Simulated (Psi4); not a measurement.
# BrF (bromine fluoride): HF/cc-pVTZ

Aim: the energy change on altering one bond length of BrF (bromine fluoride) at HF/cc-pVTZ, from 2 runs. 

Program for the calculation: Psi4 1.11.

1 further run of the same task is left out (set aside as unsound or not needed).

**Experimental background.**

From NIST CCCBDB, for the gas: dipole moment 1.42 D.

How close the calculation comes is told below.

## 1. The system as given

The species is BrF (2 atoms), meant as a singlet with charge 0. SMILES: `FBr`. The coordinates come from a PBE0-D4/def2-TZVP relaxation.

Bond lengths: F1–Br2 1.754 Å.

## 2. The energy at HF/cc-pVTZ

The input, run.py:

```python
import numpy as np
from ase.calculators.psi4 import Psi4
from ase import Atoms

atoms = Atoms(['F', 'Br'], positions=[
    [0.000000, 0.000000, 0.023210],
    [0.000000, 0.000000, 1.776730],
])
calc = Psi4(atoms=atoms, method='scf', basis='cc-pVTZ', memory='2200MB', num_threads=1, charge=0, multiplicity=1, label='psi4-calc')
calc.psi4.set_options({'puream': True, 'e_convergence': 1e-09, 'd_convergence': 1e-08, 'scf_type': 'pk'})
atoms.calc = calc

print(f'energy: {atoms.get_potential_energy():.6f} eV')
```

The run is started by

```bash
python run.py
```

psi4-calc.dat:

```text
[...]
  Running in c1 symmetry.
[...]
  Nuclear repulsion =   95.060690132447888
[...]
  Multiplicity = 1
[...]
  Nalpha       = 22
  Nbeta        = 22
[...]
    Number of basis functions: 73
[...]
   @RHF iter   1: -2671.74239912262101   -1.94390e+00   1.16553e-02 ADIIS/DIIS
[...]
   @RHF iter  11: -2671.86545693866947   -5.45697e-12   2.09906e-09 DIIS
[...]
    Orbital Energies [Eh]
    ---------------------
    Doubly Occupied:
       1A   -490.105072     2A    -65.242831     3A    -58.599197
       4A    -58.595984     5A    -58.595984     6A    -26.328512
       7A     -9.915357     8A     -7.530764     9A     -7.516729
      10A     -7.516729    11A     -3.276864    12A     -3.269762
      13A     -3.269762    14A     -3.251561    15A     -3.251561
      16A     -1.603899    17A     -1.030298    18A     -0.694595
      19A     -0.694595    20A     -0.664102    21A     -0.451138
      22A     -0.451138
[...]
  @RHF Final Energy: -2671.86545693866947
   => Energetics <=
    Nuclear Repulsion Energy =             95.0606901324478883
    One-Electron Energy =               -3910.1394277536405752
    Two-Electron Energy =                1143.2132806825236457
    Total Energy =                      -2671.8654569386690127
[...]
 Multipole Moments:
 ------------------------------------------------------------------------------------
     Multipole            Electronic (a.u.)      Nuclear  (a.u.)        Total (a.u.)
 ------------------------------------------------------------------------------------
 L = 1.  Multiply by 2.5417464519 to convert [e a0] to [Debye]
 Dipole X            :          0.0000000            0.0000000            0.0000000
 Dipole Y            :          0.0000000            0.0000000            0.0000000
 Dipole Z            :          2.2116013           -1.5337389            0.6778624
 Magnitude           :                                                    0.6778624
[...]
```

Standard output:

```text
energy: -72705.162354 eV
```

Wall time 42 s (1 thread of Intel Xeon at 2.50GHz (Skylake/Cascade Lake), shared host); peak memory 1.1 GiB.

## 3. The distorted shape, same level

The input, job.py:

```python
import psi4

psi4.set_memory('2200 MB')
psi4.set_num_threads(1)
psi4.core.set_output_file('output.dat', False)

molecule = psi4.geometry("""
0 1
F      0.000000     0.000000    -0.853570
Br     0.000000     0.000000     1.776730
symmetry c1
no_reorient
no_com
""")

psi4.set_options({
    'basis': 'cc-pVTZ',
    'puream': True,
    'e_convergence': 1e-09,
    'd_convergence': 1e-08,
    'scf_type': 'pk',
})

E, wfn = psi4.energy('scf', return_wfn=True)
print(f'scf energy: {E:.10f} Eh')
for k, v in sorted(psi4.core.scalar_variables().items()):
    print(f'{k:45s} {v:18.10f}')
```

The run is started by

```bash
python job.py
```

output.dat:

```text
[...]
  Running in c1 symmetry.
[...]
  Nuclear repulsion =   63.373311546610658
[...]
  Multiplicity = 1
[...]
  Nalpha       = 22
  Nbeta        = 22
[...]
    Number of basis functions: 73
[...]
   @RHF iter   1: -2671.56387978055363   -2.29211e+00   1.17831e-02 ADIIS/DIIS
[...]
   @RHF iter  11: -2671.72021070074834   -1.81899e-12   4.81740e-09 DIIS
[...]
    Orbital Energies [Eh]
    ---------------------
    Doubly Occupied:
       1A   -490.157014     2A    -65.293822     3A    -58.650430
       4A    -58.646730     5A    -58.646730     6A    -26.288777
       7A     -9.963960     8A     -7.579893     9A     -7.564157
      10A     -7.564157    11A     -3.325446    12A     -3.318649
      13A     -3.318649    14A     -3.298286    15A     -3.298286
      16A     -1.483384    17A     -1.056481    18A     -0.607109
      19A     -0.607109    20A     -0.505707    21A     -0.505707
      22A     -0.487902
[...]
  @RHF Final Energy: -2671.72021070074834
   => Energetics <=
    Nuclear Repulsion Energy =             63.3733115466106582
    One-Electron Energy =               -3845.8502751830128545
    Two-Electron Energy =                1110.7567529356542764
    Total Energy =                      -2671.7202107007478844
[...]
 Multipole Moments:
 ------------------------------------------------------------------------------------
     Multipole            Electronic (a.u.)      Nuclear  (a.u.)        Total (a.u.)
 ------------------------------------------------------------------------------------
 L = 1.  Multiply by 2.5417464519 to convert [e a0] to [Debye]
 Dipole X            :         -0.0000000            0.0000000           -0.0000000
 Dipole Y            :          0.0000000            0.0000000            0.0000000
 Dipole Z            :       -101.3363940          102.9965367            1.6601427
 Magnitude           :                                                    1.6601427
[...]
```

Standard output:

```text
scf energy: -2671.7202107007 Eh
CURRENT ENERGY                                  -2671.7202107007
CURRENT REFERENCE ENERGY                        -2671.7202107007
DD SOLVATION ENERGY                                 0.0000000000
HF KINETIC ENERGY                                2671.3337791613
HF POTENTIAL ENERGY                             -5343.0539898621
HF TOTAL ENERGY                                 -2671.7202107007
HF VIRIAL RATIO                                     2.0001446587
NUCLEAR REPULSION ENERGY                           63.3733115466
ONE-ELECTRON ENERGY                             -3845.8502751830
PCM POLARIZATION ENERGY                             0.0000000000
PE ENERGY                                           0.0000000000
SCF ITERATION ENERGY                            -2671.7202107007
SCF ITERATIONS                                     11.0000000000
SCF TOTAL ENERGY                                -2671.7202107007
TWO-ELECTRON ENERGY                              1110.7567529357
```

Wall time 38 s (1 thread of Intel Xeon at 2.50GHz (Skylake/Cascade Lake), shared host); peak memory 1.1 GiB.

## 4. What came out

Level: HF/cc-pVTZ.

| quantity | value |
| --- | --- |
| first shape: total energy | -2671.86546 Eh |
| first shape: dipole moment | 1.72 D |
| first shape: HOMO energy | -12.28 eV |
| first shape: LUMO energy | 0.94 eV |
| first shape: HOMO–LUMO gap | 13.22 eV |
| distorted shape: total energy | -2671.72021 Eh |
| distorted shape: dipole moment | 4.22 D |
| distorted shape: HOMO energy | -13.28 eV |
| distorted shape: LUMO energy | -4.16 eV |
| distorted shape: HOMO–LUMO gap | 9.12 eV |
| energy change with the F1–Br2 bond stretched from 1.754 to 2.630 Å | 3.952 eV |

**Reading.** One bond (distorted shape) is far stretched, which a spin-restricted single reference describes badly; a broken-symmetry solution may lie lower. With the F1–Br2 bond stretched from 1.754 to 2.630 Å the energy rises by 3.95 eV (381 kJ/mol). The first shape isn't relaxed at this level, so the change isn't measured from a minimum. A restricted reference can't describe the breaking bond well at this length. The measured dipole moment is 1.42 D (NIST CCCBDB); the computed value is 0.30 D (21 %) too high.
